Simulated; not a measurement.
**BeGaH (singlet): one geometry, many settings at scale of all distances = 1.276**

What do other methods and options give for BeGaH (singlet) at this geometry, and how long do they take?

The runs use an electronic-structure code, Gaussian basis; the settings change from run to run.

10 further runs of the same task are left out: 7 that didn't finish, 3 set aside as unsound or not needed.

## 1. The system

The geometry derives from a PBE0/def2-TZVP stationary point (not a proven minimum). All distances are scaled together. No spin-orbit coupling is included. The filled d shell of Ga may be among the frozen orbitals whatever the setting's name suggests; the logs give the count.

3 atoms, charge 0, spin multiplicity 1.

Atoms are counted from 1 here; the program's logs count them from 0.

No contacts short enough for the rule that draws bonds.

As a file:

```xyz
3
charge 0, multiplicity 1
Ga    0.00000    0.00000    2.72492
Be    0.00000    0.00000   -0.49518
H     0.00000    0.00000   -2.22974
```

## 2. CASCI(4,6)/6-31G

File in.yaml:

```yaml
crystal:
  periodic: [false, false, false]
  atoms:
    - {symbol: Ga, position_ang: [0.000000, 0.000000, 2.724918]}
    - {symbol: Be, position_ang: [0.000000, 0.000000, -0.495181]}
    - {symbol: H, position_ang: [0.000000, 0.000000, -2.229737]}
basis:
  gaussian: {orbitals: 6-31G}
correlation: {active_space: {window: {electrons: 4, orbitals: 6}, fixed_orbitals: true}}
output: {forces: true}
```

Launch:

```
> dft run in.yaml --threads 1 --pin off --events-out ev --progress --plain --max-ram 2393MiB
```

The program printed:

```text
Functional definition: HF
  name "HF"
  cite "Fock, Z. Phys. 61, 126 (1930) doi:10.1007/BF01340294"
  parent pbe
  exchange = exact_x
  correlation = 0
407 factors; integrals over basis functions are off by at most 4.5e-4 eV
mean field evaluation 1: about -52735.0519 eV, gradient 1.1e1 eV
mean field evaluation 2: about -52735.1164 eV, gradient 1.1e1 eV
mean field evaluation 4: about -52736.6296 eV, gradient 1.9e0 eV
mean field evaluation 8: about -52736.6569 eV, gradient 5.8e-2 eV
mean field evaluation 16: about -52709.0211 eV, gradient 2.5e1 eV
mean field -52736.65694242 eV, -1938.0363964440 hartree, gradient 1.5e-6 eV, S^2 0.000000; 0 other end points of the search recorded, 0 dependent functions left out
reference -52736.65694242 eV, -1938.0363964440 hartree; 18, 18 occupied and 22, 22 virtual orbitals, 407 factors
state -52736.99035588 eV, -1938.0486491625 hartree
the calculation of the forces begins
WARN: the results are in doubt because the space or a class takes a part of the degenerate orbitals at 2.9704 eV
Total energy: -52736.99035588 eV, -1938.0486491625 hartree
Atom 0 at     0.000000     0.000000     2.724918 Å, force    -0.000000    -0.000000    -0.950493 eV/Å
Atom 1 at     0.000000     0.000000    -0.495181 Å, force     0.000000     0.000000    -1.595057 eV/Å
Atom 2 at     0.000000     0.000000    -2.229737 Å, force     0.000000     0.000000     2.545550 eV/Å
Dipole moment:     0.000000     0.000000     0.674576 e Å
In doubt: the space or a class takes a part of the degenerate orbitals at 2.9704 eV
```

Wall time 0.57 s (1 thread of Arm Neoverse V1, shared host).

From the report: 65 determinants; active occupations 2.00, 1.94, 0.05, 0.01, 0.00, 0.00. The program marks this result as in doubt; its last lines say why.

## 3. CCSD on UHF/cc-pVDZ

File in.yaml:

```yaml
crystal:
  periodic: [false, false, false]
  atoms:
    - {symbol: Ga, position_ang: [0.000000, 0.000000, 2.724918]}
    - {symbol: Be, position_ang: [0.000000, 0.000000, -0.495181]}
    - {symbol: H, position_ang: [0.000000, 0.000000, -2.229737]}
basis:
  gaussian: {orbitals: cc-pVDZ}
magnetization: {spin_polarized: true, initial_magnetization: 0}
correlation: {method: ccsd, electrons: outside_noble_gas}
accuracy: high
```

The command is unchanged.

The program printed (excerpt; [...] marks lines left out):

```text
Functional definition: HF
  name "HF"
  cite "Fock, Z. Phys. 61, 126 (1930) doi:10.1007/BF01340294"
  parent pbe
[...]
882 factors; integrals over basis functions are off by at most 4.4e-9 eV
[...]
mean field -52744.84472828 eV, -1938.3372920244 hartree, gradient 4.8e-8 eV, S^2 0.094610; 22 other end points of the search recorded, 0 dependent functions left out
determinant -52744.84472828 eV, -1938.3372920244 hartree, with singles and doubles -52747.86959045 eV, -1938.4484536588 hartree
determinant -52744.35616650 eV, -1938.3193377102 hartree, with singles and doubles -52746.79053796 eV, -1938.4087992113 hartree
determinant -52741.97058799 eV, -1938.2316693168 hartree, with singles and doubles -52744.89046899 eV, -1938.3389729644 hartree
determinant -52741.93780707 eV, -1938.2304646403 hartree, with singles and doubles -52744.31174456 eV, -1938.3177052341 hartree
[...]
determinant -52744.84472828 eV, -1938.3372920244 hartree, with singles and doubles -52747.86993391 eV, -1938.4484662808 hartree
determinant -52744.84471142 eV, -1938.3372914049 hartree, with singles and doubles -52747.86994775 eV, -1938.4484667896 hartree
determinant -52744.84154523 eV, -1938.3371750496 hartree, with singles and doubles -52747.87457149 eV, -1938.4486367088 hartree
determinant -52744.84154523 eV, -1938.3371750496 hartree, with singles and doubles -52747.87396926 eV, -1938.4486145770 hartree
15 core orbitals not correlated: weight in the atoms' cores, before any rotation towards them, 1.000 or more for the frozen orbitals, at most 0.000 for the correlated occupied ones
reference -52744.84154523 eV, -1938.3371750496 hartree; 3, 3 occupied and 28, 28 virtual orbitals, 882 factors
second order -2.16952725 eV of doubles, -0.00000000 eV of singles
cycle   1  -3.03242352 eV  change    5.0e-7 eV  update   3.1e-6
[...]
cycle  14  -3.03242130 eV  change   3.8e-11 eV  update  4.3e-10
Total energy: -52747.87396653 eV, -1938.4486144770 hartree
```

It took 17 s on 1 thread of Arm Neoverse V1, shared host.

From the report: ⟨S²⟩ of the determinant 0.000 (pure singlet: 0.00); correlation -3.0324 eV; T1 0.018; largest double amplitude 0.15.

## 4. NEVPT4(SD)(2,3)/cc-pVDZ

Edit in.yaml of step 3 so:

```diff
@@ -8,4 +8,2 @@
   gaussian: {orbitals: cc-pVDZ}
-magnetization: {spin_polarized: true, initial_magnetization: 0}
-correlation: {method: ccsd, electrons: outside_noble_gas}
-accuracy: high
+correlation: {method: fic_nevpt4_sd, electrons: outside_noble_gas, active_space: {window: {electrons: 2, orbitals: 3}}}
```

Launched as before.

The program printed (excerpt; [...] marks lines left out):

```text
Functional definition: HF
  name "HF"
  cite "Fock, Z. Phys. 61, 126 (1930) doi:10.1007/BF01340294"
  parent pbe
[...]
498 factors; integrals over basis functions are off by at most 1.3e-3 eV
[...]
mean field -52744.84151986 eV, -1938.3371741172 hartree, gradient 2.9e-6 eV, S^2 0.000000; 0 other end points of the search recorded, 0 dependent functions left out; unrestricted orbitals would lower it
reference -52744.84151986 eV, -1938.3371741172 hartree; 18, 18 occupied and 28, 28 virtual orbitals, 498 factors
state -52745.53902644 eV, -1938.3628070112 hartree
state -52745.53902644 eV, -1938.3628070112 hartree; corrected -52747.80811533 eV, -1938.4461944901 hartree
state -52745.43524904 eV, -1938.3589932620 hartree
state -52745.43524904 eV, -1938.3589932620 hartree; corrected -52747.84410800 eV, -1938.4475171962 hartree
state -52745.43524904 eV, -1938.3589932620 hartree; corrected -52747.84410800 eV, -1938.4475171962 hartree
WARN: the results are in doubt because another end's mean lies 0.104 eV lower, and its corrected mean 0.036 eV higher
Total energy: -52747.84410800 eV, -1938.4475171962 hartree
In doubt: another end's mean lies 0.104 eV lower, and its corrected mean 0.036 eV higher
```

It took 2.5 s on 1 thread of Arm Neoverse V1, shared host.

From the report: 5 determinants; active occupations 1.90, 0.07, 0.03. Mind the lines of doubt at the end of the log.

## 5. CCSDT(Q)/B on UHF/cc-pVDZ

Edit in.yaml of step 4 so:

```diff
@@ -8,2 +8,5 @@
   gaussian: {orbitals: cc-pVDZ}
-correlation: {method: fic_nevpt4_sd, electrons: outside_noble_gas, active_space: {window: {electrons: 2, orbitals: 3}}}
+magnetization: {spin_polarized: true, initial_magnetization: 0}
+correlation: {method: ccsdt_q_b, electrons: outside_noble_gas, diis_vectors: 12}
+scf: {lower_state_search: full}
+output: {forces: true}
```

Same command.

The program printed (excerpt; [...] marks lines left out):

```text
Functional definition: HF
  name "HF"
  cite "Fock, Z. Phys. 61, 126 (1930) doi:10.1007/BF01340294"
  parent pbe
[...]
849 factors; integrals over basis functions are off by at most 2.4e-7 eV
[...]
mean field -52744.84472828 eV, -1938.3372920245 hartree, gradient 3.4e-8 eV, S^2 0.094610; 22 other end points of the search recorded, 0 dependent functions left out
determinant -52744.84472828 eV, -1938.3372920245 hartree, with singles and doubles -52747.86959057 eV, -1938.4484536633 hartree
determinant -52744.35616650 eV, -1938.3193377100 hartree, with singles and doubles -52746.79053808 eV, -1938.4087992155 hartree
determinant -52741.97058797 eV, -1938.2316693164 hartree, with singles and doubles -52744.89047163 eV, -1938.3389730616 hartree
determinant -52741.93780706 eV, -1938.2304646400 hartree, with singles and doubles -52744.31174906 eV, -1938.3177053993 hartree
[...]
15 core orbitals not correlated: weight in the atoms' cores, before any rotation towards them, 1.000 or more for the frozen orbitals, at most 0.000 for the correlated occupied ones
reference -52744.84154524 eV, -1938.3371750498 hartree; 3, 3 occupied and 28, 28 virtual orbitals, 849 factors
second order -2.16952725 eV of doubles, -0.00000000 eV of singles
cycle   1  -2.71667106 eV  change   -5.5e-1 eV  update   8.8e-2
[...]
cycle  17  -3.13952355 eV  change   -6.4e-7 eV  update   3.6e-7
perturbative correction -0.00487901 eV, -0.0001793003 hartree
[...]
Total energy: -52747.98594780 eV, -1938.4527297126 hartree
Atom 0 at     0.000000     0.000000     2.724918 Å, force    -0.000000     0.000000    -1.112580 eV/Å
Atom 1 at     0.000000     0.000000    -0.495181 Å, force     0.000000    -0.000000    -1.263207 eV/Å
Atom 2 at     0.000000     0.000000    -2.229737 Å, force    -0.000000    -0.000000     2.375787 eV/Å
Dipole moment:    -0.000000    -0.000000     0.728006 e Å
```

Wall time 42 s (1 thread of Arm Neoverse V1, shared host); peak memory 0.47 GiB.

From the report: ⟨S²⟩ of the determinant 0.000 (pure singlet: 0.00); correlation -3.1444 eV; T1 0.020; largest double amplitude 0.17.

## 6. All runs side by side

Where basis and cores are those of an earlier FCI/cc-pVDZ run (-52747.9878 eV), and the state is the same kind, the miss against it is given. † marks a result that the program doubts.

```tsv
level	correlated	functions	energy (eV)	from FCI (meV)	time
CASCI(4,6)/6-31G †		40	-52736.9904		0.57 s
CCSD on UHF/cc-pVDZ	outside noble gas	46	-52747.8740	113.8	17 s
NEVPT4(SD)(2,3)/cc-pVDZ †	outside noble gas	46	-52747.8441	143.7	2.5 s
CCSDT(Q)/B on UHF/cc-pVDZ	outside noble gas	46	-52747.9859	1.9	42 s
```

## 7. Outcome

| quantity | value |
| --- | --- |
| runs | 4 |
| quickest | CASCI(4,6)/6-31G †, 0.57 s |
| slowest | CCSDT(Q)/B on UHF/cc-pVDZ, 42 s |

What this shows: Total energies in different bases, with other cores or another treatment of relativity can't be set against each other. CCSDT(Q)/B on UHF/cc-pVDZ took 73 times as long as CASCI(4,6)/6-31G †; the jobs differ in more than the method. Among the correlated runs with a miss given, it spans +2 to +144 meV.
